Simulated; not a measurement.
# TiSi: energy and stress against strain

The task, for TiSi: see how energy and stress answer to the strain pattern (1, 1, 0, 0, 0, 0).

Computed with an electronic-structure code (DFT LDA, scalar-relativistic, plane waves, PAW, unless a step's input says otherwise).

1 further run of the same task is left out (set aside as unsound or not needed).

## Step 1: The starting structure

It takes space group Amm2 (No. 38, orthorhombic). Conventional cell: a = 3.799 Å, b = 3.613 Å, c = 4.279 Å, α = 90.00°, β = 90.00°, γ = 90.00°. Around Ti (site symmetry mm2) lie 8 Si at 2.62 to 2.90 Å and 4 Ti at 2.80 Å. Si (site symmetry mm2) is surrounded by 8 Ti at 2.62 to 2.90 Å.

As a file:

```
CELL_PARAMETERS angstrom
3.79895 0.00000 0.00000
0.00000 1.80670 2.13948
0.00000 -1.80670 2.13948
ATOMIC_POSITIONS crystal
Ti 0.00000 0.04484 0.04484
Si 0.50000 0.55666 0.55666
```

Source of the structure: the Materials Project (structure only).

## Step 2: A first look at the start

Contents of input.yaml:

```yaml
crystal:
  lattice:
    - [3.798949, 0.0, 0.0]
    - [0.0, 1.806697, 2.139481]
    - [0.0, -1.806697, 2.139481]
  atoms:
    - { symbol: Ti, position: [0.0, 0.044836, 0.044836] }
    - { symbol: Si, position: [0.5, 0.556664, 0.556664] }
basis:
  ecutwfc: 420
kpoints:
  mp_grid: { grid: [6, 6, 6] }
hamiltonian:
  xc: lda
scf:
  occupations: { method: gaussian, width: 0.1 }
output:
  forces: true
  stress: true
  eigenvalues: true
```

On the command line:

```bash
> dft run input.yaml --threads 1 --pin off --max-ram 1228MiB --backend cpu --events-out ev --progress --plain --runs-dir out
```

What it wrote:

```text
[... 32 lines left out ...]
SCF 1 converged in 6 iterations: F = -3060.154844 eV  dr2 = 6.68e-10
SCF converged after 6 iterations
Free energy (F): -3060.154844 eV
Harris-Foulkes:  -3060.154844 eV  (|F-HF|=2.15e-10)
Internal energy: -3060.147596 eV  (E = F + TS)
E sigma→0 (E₀):  -3060.151220 eV
Entropy (-TS):   -0.007248 eV (-3.624 meV/atom)
Fermi energy:    12.902128 eV
--- Per-component energies (eV) ---
  E_band       = -131.017416
  E_kinetic    = 316.386974
  E_local      = -965.384888  (includes V_loc(G=0)·N_el)
  E_nonlocal   = 38.843823
  E_hartree    = 412.816499
  E_xc         = -153.417921
  E_vxc        = -171.339819  (∫ρ·V_xc dr)
  E_paw        = -1485.445773  (= ΣΔE_a)
  E_vpaw       = -175.156833  (= ΣTr[D̂ρ^β])
  E_aug_tail   = 0.000116  (compensation charges beyond the density's cutoff)
  E_ewald      = -1224.356707
  E_core_change = 0.410281  (= ΣΔE_core)
  E_smearing   = -0.007248  (= −TS)
  E_closure    = -0.000000  (closes the sum)
  Σ components = -3060.154844   (vs F -3060.154844, Δ=0.00e0)
--- Forces (eV/Å), atoms counted from 1 ---
  atom   1  Ti    -0.00000000     0.00000000     0.03341313
  atom   2  Si     0.00000000     0.00000000    -0.03340437
  max |Σ_I F_I| component: 8.76e-6 eV/Å
--- Stress (GPa, compression-positive) ---
       -8.264146      -0.000000      -0.000000
       -0.000000      -7.941459       0.000000
       -0.000000       0.000000      -7.373235
  P = ⅓ Tr σ = -7.8596 GPa (-78.596 kbar)
--- Band table (eV; the first three rows and the last of 52) ---
  k-point 0: bands = ["-43.0930", "-19.8077", "-19.4102", "-19.2942", "1.4045", "10.6613", "11.4666", "11.9485", "14.6193", "15.3167", "15.7707", "18.0975"]
  k-point 1: bands = ["-43.0755", "-19.7900", "-19.5094", "-19.3275", "1.9553", "11.0231", "11.0889", "11.7802", "15.0347", "15.2914", "15.5302", "15.9578"]
  k-point 2: bands = ["-43.0403", "-19.7720", "-19.7544", "-19.3227", "3.5299", "9.3172", "10.4771", "11.9064", "14.7115", "15.2172", "15.8745", "16.8804"]
  k-point 51: bands = ["-42.9572", "-19.8491", "-19.7700", "-19.7043", "8.1797", "9.2420", "9.7708", "9.7710", "15.1009", "15.5519", "15.8537", "17.0520"]
```

Wall time 3.5 s (1 thread of an Arm CPU, shared host); peak memory 0.31 GiB.

No relaxation comes first: the listed cell is the starting point.

## Step 3: The reference: the undisturbed cell on the scan's mesh

Edit input.yaml of step 2 so:

```diff
@@ -11,3 +11,3 @@
 kpoints:
-  mp_grid: { grid: [6, 6, 6] }
+  mp_grid: { grid: [12, 18, 18] }
 hamiltonian:
@@ -15,3 +15,3 @@
 scf:
-  occupations: { method: gaussian, width: 0.1 }
+  occupations: { method: gaussian, width: 0.15 }
 output:
```

On the command line:

```bash
> dft run input.yaml --threads 1 --pin off --max-ram 1228MiB --backend cpu --events-out ev --progress --plain --runs-dir out
```

What it wrote:

```text
Warning: RAYON_NUM_THREADS=1 ignored (pool sized by the plan → 1); use --threads N
Engine: dft, aarch64-unknown-linux-gnu
Pseudopotentials: kind: paw
Pseudopotential: Ti, paw, valence charge 12, recommended cutoff 420 eV (normal), Ti.paw
Pseudopotential: Si, paw, valence charge 4, recommended cutoff 420 eV (normal), Si.paw
Functional definition: SPW92
  exchange = slater_x
  correlation = pw_c
Crystal: 2 atoms, lattice volume = 29.369 Å³
Basis set: ecut = 420 eV, 573 PW (Γ)
Bands: 12, of which v1, the nominal top of the filled ones, is band 8 counted from 1 (7 counted from 0)
Symmetry: 4 space group operations
Space group: Amm2 (ITA 38), of the structure as read, at distance tolerance 3.1e-5 Å
k-points: 637 of 3888 (time reversal used)
Non-local potential: Ti, projectors of the file, l = 0: 3, l = 1: 2, l = 2: 3, l = 3: 1
Non-local potential: Si, projectors of the file, l = 0: 2, l = 1: 2, l = 2: 2
PAW form: soft (Blöchl's): semilocal exchange-correlation on the pseudo side does not see the compensation charge
PAW frozen core: Ti, regenerated for the run's functional, and the local potential with it (the file was generated under x = pbe(κ = 0.804, μ = 0.2195149727645171), c = pbe(β = 0.06672455060314922))
PAW frozen core: Si, regenerated for the run's functional, and the local potential with it (the file was generated under x = pbe(κ = 0.804, μ = 0.2195149727645171), c = pbe(β = 0.06672455060314922))
PAW one-centre angular grid: Ti, 590 points (default); XC on 64 Gauss nodes
PAW one-centre angular grid: Si, 110 points (default); XC on 64 Gauss nodes
Initial density: superposition of atomic densities (neutral atoms: chi_scale 0, normalization atom), corrected by the library's trained network
Initial wavefunctions: pseudopotential atomic-orbital guess
Functional: x = slater, c = lda
SCF iter   1: F=—  HF=-3060.169902 eV  |F-HF|=—  |Δ(HF+E_count)|=         —  Δρ=6.45e-3  dr2=6.51e-3  ethr=1.77e-3  ⟨swp⟩=5.0  Hψ=40992  notcnv=0
preconditioner: auto → none  [metal: Δε(μ)=0.003 eV  Ē_g=6.118 eV  σ=0.150 eV  W_gap=0.01  n_scr=6 (ndim 8)  ℏωp=19.4 eV  f_vac=0.000  D(μ)=1.15/eV (n_scr^D=6)  sad-step TF]
SCF iter   2: F=—  HF=-3060.168346 eV  |F-HF|=—  |Δ(HF+E_count)|=   1.56e-3  Δρ=3.47e-3  dr2=2.02e-3  ethr=4.07e-5  ⟨swp⟩=1.0  Hψ=12767  notcnv=0
SCF iter   3: F=—  HF=-3060.167863 eV  |F-HF|=—  |Δ(HF+E_count)|=   4.83e-4  Δρ=3.03e-4  dr2=1.68e-5  ethr=1.26e-5  ⟨swp⟩=2.0  Hψ=10160  notcnv=0
SCF iter   4: F=—  HF=-3060.167861 eV  |F-HF|=—  |Δ(HF+E_count)|=   1.85e-6  Δρ=5.11e-5  dr2=7.58e-7  ethr=1.05e-7  ⟨swp⟩=2.8  Hψ=12918  notcnv=0
iter 5 did not close the SCF: its close was put off for the readings that it lacked (scf_convergence_deferred on its scf_iter line)
SCF iter   5: F=-3060.167861 eV  HF=-3060.167861 eV  |F-HF|=1.01e-8  |Δ(HF+E_count)|=   2.63e-7  Δρ=9.34e-6  dr2=2.80e-8  ethr=4.74e-9  ⟨swp⟩=2.0  Hψ=11880  notcnv=0
SCF iter   6: F=-3060.167861 eV  HF=-3060.167861 eV  |F-HF|=4.18e-10  |Δ(HF+E_count)|=   2.12e-9  Δρ=1.77e-6  dr2=8.46e-10  ethr=1.75e-10  ⟨swp⟩=2.0  Hψ=24544  notcnv=0
SCF 1 converged in 6 iterations: F = -3060.167861 eV  dr2 = 8.46e-10
SCF converged after 6 iterations
Free energy (F): -3060.167861 eV
Harris-Foulkes:  -3060.167861 eV  (|F-HF|=4.18e-10)
Internal energy: -3060.154812 eV  (E = F + TS)
E sigma→0 (E₀):  -3060.161336 eV
Entropy (-TS):   -0.013049 eV (-6.524 meV/atom)
Fermi energy:    12.991236 eV
--- Per-component energies (eV) ---
  E_band       = -131.106415
  E_kinetic    = 316.380419
  E_local      = -965.323592  (includes V_loc(G=0)·N_el)
  E_nonlocal   = 38.865732
  E_hartree    = 412.736096
  E_xc         = -153.419835
  E_vxc        = -171.341319  (∫ρ·V_xc dr)
  E_paw        = -1485.447321  (= ΣΔE_a)
  E_vpaw       = -175.160272  (= ΣTr[D̂ρ^β])
  E_aug_tail   = 0.000116  (compensation charges beyond the density's cutoff)
  E_ewald      = -1224.356707
  E_core_change = 0.410281  (= ΣΔE_core)
  E_smearing   = -0.013049  (= −TS)
  E_closure    = 0.000000  (closes the sum)
  Σ components = -3060.167861   (vs F -3060.167861, Δ=0.00e0)
--- Forces (eV/Å), atoms counted from 1 ---
  atom   1  Ti    -0.00000000     0.00000000     0.02778646
  atom   2  Si     0.00000000    -0.00000000    -0.02777775
  max |Σ_I F_I| component: 8.71e-6 eV/Å
--- Stress (GPa, compression-positive) ---
       -7.665574      -0.000000      -0.000000
       -0.000000      -7.707254       0.000000
       -0.000000       0.000000      -8.446278
  P = ⅓ Tr σ = -7.9397 GPa (-79.397 kbar)
--- Band table (eV; the first three rows and the last of 637) ---
  k-point 0: bands = ["-43.1036", "-19.8212", "-19.4184", "-19.3037", "1.4106", "10.6526", "11.4686", "11.9398", "14.6109", "15.3069", "15.7621", "18.1067"]
  k-point 1: bands = ["-43.1015", "-19.8191", "-19.4264", "-19.3118", "1.4725", "10.7023", "11.4184", "11.9404", "14.6763", "15.3176", "15.6887", "17.7626"]
  k-point 2: bands = ["-43.0955", "-19.8129", "-19.4570", "-19.3275", "1.6571", "10.8394", "11.2815", "11.9132", "14.8455", "15.3662", "15.5031", "16.8530"]
  k-point 636: bands = ["-42.9678", "-19.8588", "-19.7784", "-19.7178", "8.1837", "9.2363", "9.7735", "9.7791", "15.0930", "15.5476", "15.8622", "17.0480"]
```

It took 37 s on 1 thread of an Arm CPU, shared host; peak memory 0.57 GiB.

Reference values: F = -3060.1679 eV; pressure -7.94 GPa; largest force 0.028 eV/Å; gap on the mesh none (metal).

## Step 4: Setting up energy and stress against strain

The cell is strained by ε times the Voigt pattern (1, 1, 0, 0, 0, 0) (xx, yy, zz, yz, xz, xy; engineering shear), with fractional coordinates fixed (clamped ions). The stress on the pattern is the sum of the stress components weighted by it, tension positive.

## Step 5: Point ε = -0.0400

Edit input.yaml of step 3 so:

```diff
@@ -2,5 +2,5 @@
   lattice:
-    - [3.798949, 0.0, 0.0]
-    - [0.0, 1.806697, 2.139481]
-    - [0.0, -1.806697, 2.139481]
+    - [3.64699104, 0.0, 0.0]
+    - [0.0, 1.73442912, 2.139481]
+    - [0.0, -1.73442912, 2.139481]
   atoms:
```

On the command line:

```bash
> dft run input.yaml --threads 1 --pin off --max-ram 1228MiB --backend cpu --events-out ev --progress --plain --runs-dir out
```

What it wrote:

```text
Warning: RAYON_NUM_THREADS=1 ignored (pool sized by the plan → 1); use --threads N
Engine: dft, aarch64-unknown-linux-gnu
Pseudopotentials: kind: paw
Pseudopotential: Ti, paw, valence charge 12, recommended cutoff 420 eV (normal), Ti.paw
Pseudopotential: Si, paw, valence charge 4, recommended cutoff 420 eV (normal), Si.paw
Functional definition: SPW92
  exchange = slater_x
  correlation = pw_c
Crystal: 2 atoms, lattice volume = 27.066 Å³
Basis set: ecut = 420 eV, 535 PW (Γ)
Bands: 12, of which v1, the nominal top of the filled ones, is band 8 counted from 1 (7 counted from 0)
Symmetry: 4 space group operations
Space group: Amm2 (ITA 38), of the structure as read, at distance tolerance 3.0e-5 Å
k-points: 637 of 3888 (time reversal used)
Non-local potential: Ti, projectors of the file, l = 0: 3, l = 1: 2, l = 2: 3, l = 3: 1
Non-local potential: Si, projectors of the file, l = 0: 2, l = 1: 2, l = 2: 2
PAW form: soft (Blöchl's): semilocal exchange-correlation on the pseudo side does not see the compensation charge
PAW frozen core: Ti, regenerated for the run's functional, and the local potential with it (the file was generated under x = pbe(κ = 0.804, μ = 0.2195149727645171), c = pbe(β = 0.06672455060314922))
PAW frozen core: Si, regenerated for the run's functional, and the local potential with it (the file was generated under x = pbe(κ = 0.804, μ = 0.2195149727645171), c = pbe(β = 0.06672455060314922))
PAW one-centre angular grid: Ti, 590 points (default); XC on 64 Gauss nodes
PAW one-centre angular grid: Si, 110 points (default); XC on 64 Gauss nodes
Initial density: superposition of atomic densities (neutral atoms: chi_scale 0, normalization atom), corrected by the library's trained network
Initial wavefunctions: pseudopotential atomic-orbital guess
Functional: x = slater, c = lda
SCF iter   1: F=—  HF=-3060.173109 eV  |F-HF|=—  |Δ(HF+E_count)|=         —  Δρ=6.63e-3  dr2=6.23e-3  ethr=1.77e-3  ⟨swp⟩=5.0  Hψ=40931  notcnv=0
preconditioner: auto → none  [metal: Δε(μ)=0.010 eV  Ē_g=6.530 eV  σ=0.150 eV  W_gap=0.04  n_scr=6 (ndim 8)  ℏωp=20.2 eV  f_vac=0.000  D(μ)=1.18/eV (n_scr^D=6)  sad-step TF]
SCF iter   2: F=—  HF=-3060.171611 eV  |F-HF|=—  |Δ(HF+E_count)|=   1.50e-3  Δρ=3.67e-3  dr2=2.16e-3  ethr=3.89e-5  ⟨swp⟩=1.0  Hψ=12740  notcnv=0
SCF iter   3: F=—  HF=-3060.171069 eV  |F-HF|=—  |Δ(HF+E_count)|=   5.41e-4  Δρ=3.16e-4  dr2=1.85e-5  ethr=1.35e-5  ⟨swp⟩=1.8  Hψ=9541  notcnv=0
SCF iter   4: F=—  HF=-3060.171066 eV  |F-HF|=—  |Δ(HF+E_count)|=   3.40e-6  Δρ=6.06e-5  dr2=1.14e-6  ethr=1.15e-7  ⟨swp⟩=2.8  Hψ=12661  notcnv=0
iter 5 did not close the SCF: its close was put off for the readings that it lacked (scf_convergence_deferred on its scf_iter line)
SCF iter   5: F=-3060.171065 eV  HF=-3060.171065 eV  |F-HF|=1.90e-9  |Δ(HF+E_count)|=   3.91e-7  Δρ=1.30e-5  dr2=3.21e-8  ethr=7.10e-9  ⟨swp⟩=2.8  Hψ=12706  notcnv=0
SCF iter   6: F=-3060.171065 eV  HF=-3060.171065 eV  |F-HF|=7.09e-11  |Δ(HF+E_count)|=   8.15e-9  Δρ=1.75e-6  dr2=4.48e-10  ethr=2.01e-10  ⟨swp⟩=2.1  Hψ=24842  notcnv=0
SCF 1 converged in 6 iterations: F = -3060.171065 eV  dr2 = 4.48e-10
SCF converged after 6 iterations
Free energy (F): -3060.171065 eV
Harris-Foulkes:  -3060.171065 eV  (|F-HF|=7.09e-11)
Internal energy: -3060.157664 eV  (E = F + TS)
E sigma→0 (E₀):  -3060.164365 eV
Entropy (-TS):   -0.013401 eV (-6.701 meV/atom)
Fermi energy:    14.183517 eV
--- Per-component energies (eV) ---
  E_band       = -110.816230
  E_kinetic    = 320.778798
  E_local      = -917.884386  (includes V_loc(G=0)·N_el)
  E_nonlocal   = 39.528042
  E_hartree    = 398.094978
  E_xc         = -155.104068
  E_vxc        = -173.508017  (∫ρ·V_xc dr)
  E_paw        = -1486.011330  (= ΣΔE_a)
  E_vpaw       = -175.920766  (= ΣTr[D̂ρ^β])
  E_aug_tail   = 0.000106  (compensation charges beyond the density's cutoff)
  E_ewald      = -1259.970086
  E_core_change = 0.410281  (= ΣΔE_core)
  E_smearing   = -0.013401  (= −TS)
  E_closure    = -0.000000  (closes the sum)
  Σ components = -3060.171065   (vs F -3060.171065, Δ=0.00e0)
--- Forces (eV/Å), atoms counted from 1 ---
  atom   1  Ti     0.00000000     0.00000000     0.04331027
  atom   2  Si     0.00000000     0.00000000    -0.04330343
  max |Σ_I F_I| component: 6.84e-6 eV/Å
--- Stress (GPa, compression-positive) ---
        8.899433       0.000000       0.000000
        0.000000       8.215613       0.000000
        0.000000       0.000000      -1.171677
  P = ⅓ Tr σ = 5.3145 GPa (53.145 kbar)
--- Band table (eV; the first three rows and the last of 637) ---
  k-point 0: bands = ["-41.6606", "-18.3989", "-17.9613", "-17.8191", "2.2689", "11.7418", "13.0511", "13.1691", "15.9007", "16.8452", "17.0123", "19.7197"]
  k-point 1: bands = ["-41.6579", "-18.3963", "-17.9712", "-17.8290", "2.3351", "11.7919", "12.9706", "13.1638", "15.9960", "16.8566", "16.9386", "19.4060"]
  k-point 2: bands = ["-41.6503", "-18.3886", "-18.0080", "-17.8490", "2.5324", "11.9294", "12.7610", "13.1175", "16.2305", "16.7594", "16.9136", "18.5393"]
  k-point 636: bands = ["-41.4925", "-18.4986", "-18.3566", "-18.2869", "8.9110", "10.1458", "10.9728", "11.1091", "16.6005", "16.7112", "17.4869", "18.6850"]
```

It took 35 s on 1 thread of an Arm CPU, shared host; peak memory 0.55 GiB.

## Step 6: At ε = 0.0300

Edit input.yaml of step 5 so:

```diff
@@ -2,5 +2,5 @@
   lattice:
-    - [3.64699104, 0.0, 0.0]
-    - [0.0, 1.73442912, 2.139481]
-    - [0.0, -1.73442912, 2.139481]
+    - [3.91291747, 0.0, 0.0]
+    - [0.0, 1.86089791, 2.139481]
+    - [0.0, -1.86089791, 2.139481]
   atoms:
```

On the command line:

```bash
> dft run input.yaml --threads 1 --pin off --max-ram 1228MiB --backend cpu --events-out ev --progress --plain --runs-dir out
```

What it wrote:

```text
Warning: RAYON_NUM_THREADS=1 ignored (pool sized by the plan → 1); use --threads N
Engine: dft, aarch64-unknown-linux-gnu
Pseudopotentials: kind: paw
Pseudopotential: Ti, paw, valence charge 12, recommended cutoff 420 eV (normal), Ti.paw
Pseudopotential: Si, paw, valence charge 4, recommended cutoff 420 eV (normal), Si.paw
Functional definition: SPW92
  exchange = slater_x
  correlation = pw_c
Crystal: 2 atoms, lattice volume = 31.157 Å³
Basis set: ecut = 420 eV, 593 PW (Γ)
Bands: 12, of which v1, the nominal top of the filled ones, is band 8 counted from 1 (7 counted from 0)
Symmetry: 4 space group operations
Space group: Amm2 (ITA 38), of the structure as read, at distance tolerance 3.1e-5 Å
k-points: 637 of 3888 (time reversal used)
Non-local potential: Ti, projectors of the file, l = 0: 3, l = 1: 2, l = 2: 3, l = 3: 1
Non-local potential: Si, projectors of the file, l = 0: 2, l = 1: 2, l = 2: 2
PAW form: soft (Blöchl's): semilocal exchange-correlation on the pseudo side does not see the compensation charge
PAW frozen core: Ti, regenerated for the run's functional, and the local potential with it (the file was generated under x = pbe(κ = 0.804, μ = 0.2195149727645171), c = pbe(β = 0.06672455060314922))
PAW frozen core: Si, regenerated for the run's functional, and the local potential with it (the file was generated under x = pbe(κ = 0.804, μ = 0.2195149727645171), c = pbe(β = 0.06672455060314922))
PAW one-centre angular grid: Ti, 590 points (default); XC on 64 Gauss nodes
PAW one-centre angular grid: Si, 110 points (default); XC on 64 Gauss nodes
Initial density: superposition of atomic densities (neutral atoms: chi_scale 0, normalization atom), corrected by the library's trained network
Initial wavefunctions: pseudopotential atomic-orbital guess
Functional: x = slater, c = lda
SCF iter   1: F=—  HF=-3060.036470 eV  |F-HF|=—  |Δ(HF+E_count)|=         —  Δρ=6.46e-3  dr2=7.45e-3  ethr=1.77e-3  ⟨swp⟩=5.0  Hψ=41158  notcnv=0
preconditioner: auto → none  [metal: Δε(μ)=0.004 eV  Ē_g=5.836 eV  σ=0.150 eV  W_gap=0.01  n_scr=6 (ndim 8)  ℏωp=18.8 eV  f_vac=0.000  D(μ)=1.16/eV (n_scr^D=6)  sad-step TF]
SCF iter   2: F=—  HF=-3060.034782 eV  |F-HF|=—  |Δ(HF+E_count)|=   1.69e-3  Δρ=3.40e-3  dr2=2.13e-3  ethr=4.66e-5  ⟨swp⟩=1.0  Hψ=12749  notcnv=0
SCF iter   3: F=—  HF=-3060.034280 eV  |F-HF|=—  |Δ(HF+E_count)|=   5.01e-4  Δρ=2.93e-4  dr2=1.51e-5  ethr=1.33e-5  ⟨swp⟩=2.5  Hψ=10171  notcnv=0
SCF iter   4: F=—  HF=-3060.034279 eV  |F-HF|=—  |Δ(HF+E_count)|=   1.67e-6  Δρ=4.56e-5  dr2=5.01e-7  ethr=9.44e-8  ⟨swp⟩=2.7  Hψ=12848  notcnv=0
iter 5 did not close the SCF: its close was put off for the readings that it lacked (scf_convergence_deferred on its scf_iter line)
SCF iter   5: F=-3060.034278 eV  HF=-3060.034278 eV  |F-HF|=6.58e-9  |Δ(HF+E_count)|=   1.41e-7  Δρ=6.20e-6  dr2=1.44e-8  ethr=3.13e-9  ⟨swp⟩=2.0  Hψ=12250  notcnv=0
SCF iter   6: F=-3060.034278 eV  HF=-3060.034278 eV  |F-HF|=1.10e-9  |Δ(HF+E_count)|=  9.14e-11  Δρ=1.82e-6  dr2=1.59e-9  ethr=8.97e-11  ⟨swp⟩=1.9  Hψ=24540  notcnv=0
SCF 1 converged in 6 iterations: F = -3060.034278 eV  dr2 = 1.59e-9
SCF converged after 6 iterations
Free energy (F): -3060.034278 eV
Harris-Foulkes:  -3060.034278 eV  (|F-HF|=1.10e-9)
Internal energy: -3060.021003 eV  (E = F + TS)
E sigma→0 (E₀):  -3060.027641 eV
Entropy (-TS):   -0.013275 eV (-6.637 meV/atom)
Fermi energy:    12.168757 eV
--- Per-component energies (eV) ---
  E_band       = -144.976462
  E_kinetic    = 313.543918
  E_local      = -999.746225  (includes V_loc(G=0)·N_el)
  E_nonlocal   = 38.554153
  E_hartree    = 423.626350
  E_xc         = -152.273181
  E_vxc        = -169.860600  (∫ρ·V_xc dr)
  E_paw        = -1485.119205  (= ΣΔE_a)
  E_vpaw       = -174.720777  (= ΣTr[D̂ρ^β])
  E_aug_tail   = 0.000115  (compensation charges beyond the density's cutoff)
  E_ewald      = -1199.017209
  E_core_change = 0.410281  (= ΣΔE_core)
  E_smearing   = -0.013275  (= −TS)
  E_closure    = 0.000000  (closes the sum)
  Σ components = -3060.034278   (vs F -3060.034278, Δ=0.00e0)
--- Forces (eV/Å), atoms counted from 1 ---
  atom   1  Ti     0.00000000     0.00000000     0.01732029
  atom   2  Si     0.00000000    -0.00000000    -0.01731138
  max |Σ_I F_I| component: 8.91e-6 eV/Å
--- Stress (GPa, compression-positive) ---
      -16.204792       0.000000      -0.000000
        0.000000     -15.193249       0.000000
       -0.000000       0.000000     -12.761316
  P = ⅓ Tr σ = -14.7198 GPa (-147.198 kbar)
--- Band table (eV; the first three rows and the last of 637) ---
  k-point 0: bands = ["-44.0939", "-20.7981", "-20.4177", "-20.3220", "0.8412", "9.8906", "10.4249", "11.1061", "13.7191", "14.2546", "14.8591", "17.0376"]
  k-point 1: bands = ["-44.0921", "-20.7963", "-20.4247", "-20.3290", "0.9003", "9.9401", "10.3900", "11.1100", "13.7690", "14.2654", "14.7875", "16.6557"]
  k-point 2: bands = ["-44.0870", "-20.7910", "-20.4517", "-20.3418", "1.0766", "10.0780", "10.2925", "11.0938", "13.9013", "14.3111", "14.6031", "15.7139"]
  k-point 636: bands = ["-43.9780", "-20.7984", "-20.7514", "-20.7036", "7.6908", "8.6204", "8.8571", "8.9633", "14.0646", "14.7695", "14.7957", "15.8453"]
```

It took 39 s on 1 thread of an Arm CPU, shared host; peak memory 0.58 GiB.

(Continued in part 2 of 2.)
